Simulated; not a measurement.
# Zr3Ag: densities and their differences, part 2 of 2

Aim: see in Zr3Ag how the density differs from that of free atoms, which states sit where, how charge passes between sublattices, where a hole goes, how the density follows a moved atom and where an added electron goes. The geometry is as listed and is not relaxed.

DFT LDA, scalar-relativistic, plane waves, PAW. The steps go on from the part before.

### Step 7. Removing 0.2 electron a cell

A uniform background keeps the cell neutral, and the atoms stay fixed.

input.yaml

```yaml
crystal:
  lattice:
    - [4.416495, 0.0, 0.0]
    - [0.0, 4.416495, 0.0]
    - [0.0, 0.0, 4.416495]
  atoms:
    - { symbol: Zr, position: [0.5, 0.5, 0.0] }
    - { symbol: Zr, position: [0.0, 0.5, 0.5] }
    - { symbol: Zr, position: [0.5, 0.0, 0.5] }
    - { symbol: Ag, position: [0.0, 0.0, 0.0] }
total_charge: 0.2
basis:
  ecutwfc: 420
  fft_grid_basis: typed
kpoints:
  mp_grid: { grid: [8, 8, 8] }
hamiltonian:
  xc: lda
scf:
  occupations: { method: gaussian, width: 0.05 }
output:
  forces: true
  stress: true
  eigenvalues: true
  bader: true
  write_density: true
  volumetric_format: npy
```

Started as:

```sh
> dft run input.yaml --threads 1 --pin off --max-ram 2560MiB --backend cpu --events-out ev --progress --plain --runs-dir out
```

Log:

```text
Warning: RAYON_NUM_THREADS=1 ignored (pool sized by the plan → 1); use --threads N
Engine: dft, aarch64-unknown-linux-gnu
Pseudopotentials: kind: paw
Pseudopotential: Zr, paw, valence charge 12, recommended cutoff 420 eV (normal), Zr.paw
Pseudopotential: Ag, paw, valence charge 19, recommended cutoff 420 eV (normal), Ag.paw
Functional definition: SPW92
  exchange = slater_x
  correlation = pw_c
Crystal: 4 atoms, lattice volume = 86.146 Å³
Basis set: ecut = 420 eV, 1743 PW (Γ)
Bands: 33, of which v1, the nominal top of the filled ones, is band 27 counted from 1 (26 counted from 0)
Symmetry: 48 space group operations
Space group: Pm-3m (ITA 221), of the structure as read, at distance tolerance 4.4e-5 Å
k-points: 35 of 512
Non-local potential: Zr, projectors of the file, l = 0: 3, l = 1: 2, l = 2: 2, l = 3: 2
Non-local potential: Ag, projectors of the file, l = 0: 3, l = 1: 2, l = 2: 2, l = 3: 1
PAW form: soft (Blöchl's): semilocal exchange-correlation on the pseudo side does not see the compensation charge
PAW frozen core: Zr, regenerated for the run's functional, and the local potential with it (the file was generated under x = pbe(κ = 0.804, μ = 0.2195149727645171), c = pbe(β = 0.06672455060314922))
PAW frozen core: Ag, regenerated for the run's functional, and the local potential with it (the file was generated under x = pbe(κ = 0.804, μ = 0.2195149727645171), c = pbe(β = 0.06672455060314922))
PAW one-centre angular grid: Zr, 590 points (default); XC on 64 Gauss nodes
PAW one-centre angular grid: Ag, 590 points (default); XC on 64 Gauss nodes
Initial density: superposition of atomic densities (neutral atoms scaled as one to the charged cell's electrons: chi_scale 0, normalization atom), corrected by the library's trained network
Initial wavefunctions: pseudopotential atomic-orbital guess
Functional: x = slater, c = lda
SCF iter   1: F=—  HF=-19693.413317 eV  |F-HF|=—  |Δ(HF+E_count)|=         —  Δρ=1.67e-2  dr2=3.43e-1  ethr=1.77e-3  ⟨swp⟩=3.5  Hψ=3607  notcnv=0
preconditioner: auto → Kerker (q_TF=auto, 2.530 Å⁻¹)  [metal: Δε(μ)=0.006 eV  Ē_g=4.571 eV  σ=0.050 eV  W_gap=0.07  n_scr=26 (ndim 8)  ℏωp=19.1 eV  f_vac=0.000  D(μ)=9.49/eV (n_scr^D=122)]
SCF iter   2: F=—  HF=-19693.343495 eV  |F-HF|=—  |Δ(HF+E_count)|=   6.98e-2  Δρ=4.99e-3  dr2=2.59e-2  ethr=6.25e-4  ⟨swp⟩=2.0  Hψ=1952  notcnv=0  defer=29
SCF iter   3: F=—  HF=-19693.338476 eV  |F-HF|=—  |Δ(HF+E_count)|=   5.02e-3  Δρ=2.65e-3  dr2=8.37e-3  ethr=4.73e-5  ⟨swp⟩=1.0  Hψ=1150  notcnv=0  defer=32
SCF iter   4: F=—  HF=-19693.336616 eV  |F-HF|=—  |Δ(HF+E_count)|=   1.86e-3  Δρ=5.58e-4  dr2=2.12e-4  ethr=1.53e-5  ⟨swp⟩=3.0  Hψ=2179  notcnv=0  defer=32
SCF iter   5: F=—  HF=-19693.336571 eV  |F-HF|=—  |Δ(HF+E_count)|=   4.48e-5  Δρ=1.50e-4  dr2=2.14e-5  ethr=3.86e-7  ⟨swp⟩=2.0  Hψ=1876  notcnv=0  defer=32
SCF iter   6: F=—  HF=-19693.336568 eV  |F-HF|=—  |Δ(HF+E_count)|=   2.88e-6  Δρ=2.72e-5  dr2=7.80e-7  ethr=3.90e-8  ⟨swp⟩=2.1  Hψ=1470  notcnv=0  defer=32
SCF iter   7: F=-19693.336568 eV  HF=-19693.336568 eV  |F-HF|=3.96e-8  |Δ(HF+E_count)|=   1.31e-7  Δρ=6.68e-6  dr2=5.29e-8  ethr=1.82e-10  ⟨swp⟩=7.3  Hψ=3970  notcnv=0
SCF 1 converged in 7 iterations: F = -19693.336568 eV  dr2 = 5.29e-8
SCF converged after 7 iterations
Free energy (F): -19693.336568 eV
Harris-Foulkes:  -19693.336568 eV  (|F-HF|=3.96e-8)
Internal energy: -19693.324671 eV  (E = F + TS)
E sigma→0 (E₀):  -19693.330619 eV
Entropy (-TS):   -0.011897 eV (-2.974 meV/atom)
Fermi energy:    14.309466 eV
--- Per-component energies (eV) ---
  E_band       = -565.072589
  E_kinetic    = 1521.246676
  E_local      = -4617.433841  (includes V_loc(G=0)·N_el)
  E_nonlocal   = 338.449781
  E_hartree    = 1828.195537
  E_xc         = -662.490308
  E_vxc        = -803.053302  (∫ρ·V_xc dr)
  E_paw        = -12315.607660  (= ΣΔE_a)
  E_vpaw       = -660.688301  (= ΣTr[D̂ρ^β])
  E_aug_tail   = 0.000325  (compensation charges beyond the density's cutoff)
  E_ewald      = -5787.521191
  E_core_change = 1.836010  (= ΣΔE_core)
  E_smearing   = -0.011897  (= −TS)
  E_closure    = 0.000000  (closes the sum)
  E_deformation_potential = 4.484267  (in the stress; not in F)
  Σ components = -19693.336568   (vs F -19693.336568, Δ=0.00e0)
--- Forces (eV/Å), atoms counted from 1 ---
  atom   1  Zr     0.00000000    -0.00000000     0.00000000
  atom   2  Zr     0.00000000    -0.00000000     0.00000000
  atom   3  Zr    -0.00000000    -0.00000000    -0.00000000
  atom   4  Ag    -0.00000000     0.00000000    -0.00000000
  max |Σ_I F_I| component: 3.87e-29 eV/Å
--- Stress (GPa, compression-positive) ---
       -6.061288       0.000000       0.000000
       -0.000000      -6.061288       0.000000
        0.000000       0.000000      -6.061288
  P = ⅓ Tr σ = -6.0613 GPa (-60.613 kbar)
--- Band table (eV; the first three rows and the last of 35) ---
  k-point 0: bands = ["-77.6215", "-41.1342", "-41.1342", "-41.1342", "-34.1816", "-33.9904", "-33.9904", "-12.5811", "-12.5811", "-12.5811", "-12.0957", "-12.0957", "-12.0957", "-11.7712", "-11.7712", "-11.7712", "8.3231", "9.2600", "9.2600", "9.5185", "9.5185", "9.5185", "10.9650", "13.4499", "13.4499", "13.4499", "13.9440", "13.9440", "17.0504", "17.0504", "17.0504", "17.4833", "17.4833"]
  k-point 1: bands = ["-77.6215", "-41.1343", "-41.1342", "-41.1342", "-34.1752", "-33.9969", "-33.9903", "-12.5641", "-12.5641", "-12.5554", "-12.1020", "-12.1020", "-12.0988", "-11.8061", "-11.7841", "-11.7841", "8.4890", "9.3086", "9.3201", "9.5360", "9.5608", "9.5608", "11.0943", "13.4435", "13.5045", "13.5045", "13.7367", "14.0520", "16.3596", "16.3596", "16.7239", "17.3786", "18.0308"]
  k-point 2: bands = ["-77.6215", "-41.1344", "-41.1342", "-41.1342", "-34.1572", "-34.0148", "-33.9901", "-12.5181", "-12.5181", "-12.4810", "-12.1222", "-12.1222", "-12.1062", "-11.9028", "-11.8155", "-11.8155", "8.9508", "9.4260", "9.4930", "9.5792", "9.6686", "9.6686", "11.4322", "13.1173", "13.4267", "13.6233", "13.6233", "14.3771", "15.6976", "15.6976", "16.1535", "17.1413", "17.6890"]
  k-point 34: bands = ["-77.6215", "-41.1344", "-41.1344", "-41.1344", "-34.0529", "-34.0529", "-34.0529", "-12.8340", "-12.5358", "-12.5358", "-12.5358", "-11.8253", "-11.8253", "-11.8253", "-11.7712", "-11.7712", "9.3710", "9.3710", "9.3710", "9.9811", "9.9811", "10.3357", "12.8869", "12.8869", "12.8869", "15.0693", "15.0693", "15.0693", "15.2042", "15.2042", "15.2042", "16.0425", "17.1914"]
--- Bader charges: 4 sites ---
  site symbol  charge [e]  shift [e]
     0     Zr      0.5183     0.0000
     1     Zr      0.5184     0.0000
     2     Zr      0.5183     0.0000
     3     Ag     -1.3550     0.0000
  estimated error of the sums over rays = 4.3e-4 e
```

Wall time 16 s (1 thread of Arm Neoverse V1, shared host); peak memory 0.37 GiB.

Change of density for each electron removed.

Density after less before, for each carrier, in a lattice plane of the grid's cell (edges 4.42 and 4.42 Å, at 0.000 of the third edge), which holds Zr and Ag.

Values in 10⁻³ per Å³, 12 rows by 12 columns:
```
-18.62 -11.18  -6.98 -10.44 -12.03 -12.80 -13.11 -12.80 -12.03 -10.44  -6.98 -11.18
 -6.63  -6.98  -8.91 -10.30 -11.05 -11.88 -12.37 -11.88 -11.05 -10.30  -8.91  -6.98
-10.33 -10.44 -10.30  -9.82  -9.82 -11.57 -13.26 -11.57  -9.82  -9.82 -10.30 -10.44
-12.36 -12.03 -11.05  -9.82  -9.91 -14.93 -20.39 -14.93  -9.91  -9.82 -11.05 -12.03
-13.16 -12.80 -11.88 -11.57 -14.93 -16.91 -17.49 -16.91 -14.93 -11.57 -11.88 -12.80
-13.45 -13.11 -12.37 -13.26 -20.39 -17.49 -11.40 -17.49 -20.39 -13.26 -12.37 -13.11
-13.16 -12.80 -11.88 -11.57 -14.93 -16.91 -17.49 -16.91 -14.93 -11.57 -11.88 -12.80
-12.36 -12.03 -11.05  -9.82  -9.91 -14.93 -20.39 -14.93  -9.91  -9.82 -11.05 -12.03
-10.33 -10.44 -10.30  -9.82  -9.82 -11.57 -13.26 -11.57  -9.82  -9.82 -10.30 -10.44
 -6.63  -6.98  -8.91 -10.30 -11.05 -11.88 -12.37 -11.88 -11.05 -10.30  -8.91  -6.98
-18.62 -11.18  -6.98 -10.44 -12.03 -12.80 -13.11 -12.80 -12.03 -10.44  -6.98 -11.18
-29.04 -18.62  -6.63 -10.33 -12.36 -13.16 -13.45 -13.16 -12.36 -10.33  -6.63 -18.62
```
Columns run along the first of these edges and rows up along the second, over one cell in 12 and 12 even steps from the bottom left corner. Atoms in the plane (fractional): Zr at (0.50, 0.50), Ag at (0.00, 0.00).

On which atoms does the carrier sit?

- In space (atomic cells sized by Bader volumes, not orbital character) the change of density that the hole brings, screening included, divides as Zr about 75 % and Ag about 25 %; this need not match the band edge's orbital character.
- Outside the cores it is densest at the edge of the Zr core regions.
- There is almost no counter-flow of charge.

### Step 8. Moving Zr1 by 0.15 Å

The shift is (0.150, 0.000, 0.000) Å; all periodic copies of the atom move with it.

input.yaml

```yaml
crystal:
  lattice:
    - [4.416495, 0.0, 0.0]
    - [0.0, 4.416495, 0.0]
    - [0.0, 0.0, 4.416495]
  atoms:
    - { symbol: Zr, position: [0.5339635842, 0.5, 0.0] }
    - { symbol: Zr, position: [0.0, 0.5, 0.5] }
    - { symbol: Zr, position: [0.5, 0.0, 0.5] }
    - { symbol: Ag, position: [0.0, 0.0, 0.0] }
basis:
  ecutwfc: 420
  fft_grid_basis: typed
kpoints:
  mp_grid: { grid: [8, 8, 8] }
hamiltonian:
  xc: lda
scf:
  occupations: { method: gaussian, width: 0.05 }
output:
  forces: true
  stress: true
  eigenvalues: true
  bader: true
  write_density: true
  volumetric_format: npy
```

Started as:

```sh
> dft run input.yaml --threads 1 --pin off --max-ram 2560MiB --backend cpu --events-out ev --progress --plain --runs-dir out
```

Log, shortened:

```text
Warning: RAYON_NUM_THREADS=1 ignored (pool sized by the plan → 1); use --threads N
[...]
[... 4 set-up lines as earlier in the session ...]
[...]
Crystal: 4 atoms, lattice volume = 86.146 Å³
Basis set: ecut = 420 eV, 1743 PW (Γ)
Bands: 33, of which v1, the nominal top of the filled ones, is band 28 counted from 1 (27 counted from 0)
Symmetry: 4 space group operations
Space group: Pmm2 (ITA 25), of the structure as read, at distance tolerance 4.4e-5 Å
k-points: 125 of 512 (time reversal used)
[...]
SCF iter   1: F=—  HF=-19690.438679 eV  |F-HF|=—  |Δ(HF+E_count)|=         —  Δρ=6.12e-3  dr2=2.02e-2  ethr=1.77e-3  ⟨swp⟩=3.4  Hψ=12920  notcnv=0
[...]
SCF iter   7: F=-19690.434754 eV  HF=-19690.434754 eV  |F-HF|=3.80e-8  |Δ(HF+E_count)|=   5.44e-8  Δρ=5.73e-6  dr2=5.33e-8  ethr=1.82e-10  ⟨swp⟩=5.4  Hψ=15143  notcnv=0
[...]
SCF converged after 7 iterations
Free energy (F): -19690.434754 eV
[...]
E sigma→0 (E₀):  -19690.430625 eV
Entropy (-TS):   -0.008258 eV (-2.064 meV/atom)
Fermi energy:    14.320606 eV
[...]
--- Forces (eV/Å), atoms counted from 1 ---
  atom   1  Zr    -0.56496098     0.00000000     0.00000000
  atom   2  Zr     0.46508520     0.00000000     0.00000000
  atom   3  Zr    -0.12571476     0.00000000     0.00000000
  atom   4  Ag     0.22557882     0.00000000     0.00000000
[...]
--- Stress (GPa, compression-positive) ---
       -7.853279       0.000000       0.000000
        0.000000      -7.795341       0.000000
        0.000000       0.000000      -7.736697
  P = ⅓ Tr σ = -7.7951 GPa (-77.951 kbar)
--- Band table (eV; the first three rows and the last of 125) ---
[...]
--- Bader charges: 4 sites ---
  site symbol  charge [e]  shift [e]
     0     Zr      0.4643     0.0000
     1     Zr      0.4650     0.0000
     2     Zr      0.4833     0.0000
     3     Ag     -1.4126     0.0000
  estimated error of the sums over rays = 7.9e-4 e
```

Wall time 55 s (1 thread of Arm Neoverse V1, shared host); peak memory 0.48 GiB.

Change of the density less the rigid motion of the neutral atom's own density.

About 0.12 e is rearranged in the cell. The largest gain outside the cores, 0.02 e/Å³, lies at the edge of the Zr core regions, and the largest loss, 0.01 e/Å³, at the edge of the Zr core regions.

The force on it changes by 0.56 eV/Å along the move, against it: a stiffness of about 3.8 eV/Å² for this sublattice shift.

### Step 9. Adding 0.2 electron a cell

A uniform background keeps the cell neutral, and the atoms stay fixed.

input.yaml

```yaml
crystal:
  lattice:
    - [4.416495, 0.0, 0.0]
    - [0.0, 4.416495, 0.0]
    - [0.0, 0.0, 4.416495]
  atoms:
    - { symbol: Zr, position: [0.5, 0.5, 0.0] }
    - { symbol: Zr, position: [0.0, 0.5, 0.5] }
    - { symbol: Zr, position: [0.5, 0.0, 0.5] }
    - { symbol: Ag, position: [0.0, 0.0, 0.0] }
total_charge: -0.2
basis:
  ecutwfc: 420
  fft_grid_basis: typed
kpoints:
  mp_grid: { grid: [8, 8, 8] }
hamiltonian:
  xc: lda
scf:
  occupations: { method: gaussian, width: 0.05 }
output:
  forces: true
  stress: true
  eigenvalues: true
  bader: true
  write_density: true
  volumetric_format: npy
```

Started as:

```sh
> dft run input.yaml --threads 1 --pin off --max-ram 2560MiB --backend cpu --events-out ev --progress --plain --runs-dir out
```

Log, shortened:

```text
Warning: RAYON_NUM_THREADS=1 ignored (pool sized by the plan → 1); use --threads N
[...]
[... 4 set-up lines as earlier in the session ...]
[...]
Crystal: 4 atoms, lattice volume = 86.146 Å³
Basis set: ecut = 420 eV, 1743 PW (Γ)
Bands: 34, of which v1, the nominal top of the filled ones, is band 28 counted from 1 (27 counted from 0)
[... 2 set-up lines as earlier in the session ...]
k-points: 35 of 512
[...]
SCF iter   1: F=—  HF=-19687.701203 eV  |F-HF|=—  |Δ(HF+E_count)|=         —  Δρ=2.12e-2  dr2=4.04e-1  ethr=1.77e-3  ⟨swp⟩=3.3  Hψ=3702  notcnv=0
[...]
SCF iter   6: F=-19687.611788 eV  HF=-19687.611788 eV  |F-HF|=3.43e-8  |Δ(HF+E_count)|=   1.03e-6  Δρ=1.05e-5  dr2=8.99e-8  ethr=1.81e-10  ⟨swp⟩=7.0  Hψ=5210  notcnv=0
[...]
SCF converged after 6 iterations
Free energy (F): -19687.611788 eV
[...]
E sigma→0 (E₀):  -19687.606111 eV
Entropy (-TS):   -0.011353 eV (-2.838 meV/atom)
Fermi energy:    14.313956 eV
[...]
--- Forces (eV/Å), atoms counted from 1 ---
  atom   1  Zr     0.00000000    -0.00000000    -0.00000000
  atom   2  Zr     0.00000000    -0.00000000     0.00000000
  atom   3  Zr     0.00000000    -0.00000000     0.00000000
  atom   4  Ag     0.00000000    -0.00000000    -0.00000000
[...]
--- Stress (GPa, compression-positive) ---
       -9.916108       0.000000       0.000000
        0.000000      -9.916108       0.000000
        0.000000       0.000000      -9.916108
  P = ⅓ Tr σ = -9.9161 GPa (-99.161 kbar)
--- Band table (eV; the first three rows and the last of 35) ---
[...]
--- Bader charges: 4 sites ---
  site symbol  charge [e]  shift [e]
     0     Zr      0.4221     0.0000
     1     Zr      0.4221     0.0000
     2     Zr      0.4221     0.0000
     3     Ag     -1.4663     0.0000
  estimated error of the sums over rays = 4.7e-4 e
```

Wall time 16 s (1 thread of Arm Neoverse V1, shared host); peak memory 0.37 GiB.

Change of density for each electron added.

Density after less before, for each carrier, in a lattice plane of the grid's cell (edges 4.42 and 4.42 Å, at 0.000 of the third edge), which holds Zr and Ag.

Ten even steps from ' ' (6.61 × 10⁻³ per Å³) to '@' (28.95 × 10⁻³ per Å³):
```
%%##--      ..::::::----------::::::..      --##
----..    ....::::::::------::::::::....    ..--
          ....::::::::::::::::::::::....        
      ............::::::::::::::............    
....................::::--::::..................
::::::::::........::--======--::........::::::::
::::::::::........::==++**++==::........::::::::
----::::::::::::--====++++++====--::::::::::::--
------::::::::--++++++==--==++++++--::::::::----
------::::::--==****++--::--++****==--::::::----
------::::::::--++++++==--==++++++--::::::::----
----::::::::::::--====++++++====--::::::::::::--
::::::::::........::==++**++==::........::::::::
::::::::::........::--======--::........::::::::
....................::::--::::..................
      ............::::::::::::::............    
          ....::::::::::::::::::::::....        
----..    ....::::::::------::::::::....    ..--
%%##--      ..::::::----------::::::..      --##
@@%%++..    ..::::--------------::::..    ..++%%
```
Columns run along the first of these edges and rows up along the second, over one cell in 24 and 20 even steps from the bottom left corner. Atoms in the plane (fractional): Zr at (0.50, 0.50), Ag at (0.00, 0.00).

Where does the doped charge go?

In space (atomic cells sized by Bader volumes, not orbital character) the change of density that the added electron brings, screening included, divides as Zr about 75 % and Ag about 25 %; this need not match the band edge's orbital character. There is almost no counter-flow of charge.

### Step 10. Outcome

This closing draws on all 2 parts.

| quantity | value |
| --- | --- |
| gap on the mesh | none (metal) |
| pressure | -8.0 GPa |
| Bader charges | Zr +0.47, Ag -1.41 e |
| the states at the Fermi level | Zr 4d (90 %) |
| stiffness against the shift of Zr1 | 3.8 eV/Å² |

**Reading.** In space (atomic cells sized by Bader volumes, not orbital character) the change of density that the hole brings, screening included, divides as Zr about 75 % and Ag about 25 %; this need not match the band edge's orbital character. In space (atomic cells sized by Bader volumes, not orbital character) the change of density that the added electron brings, screening included, divides as Zr about 75 % and Ag about 25 %; this need not match the band edge's orbital character.
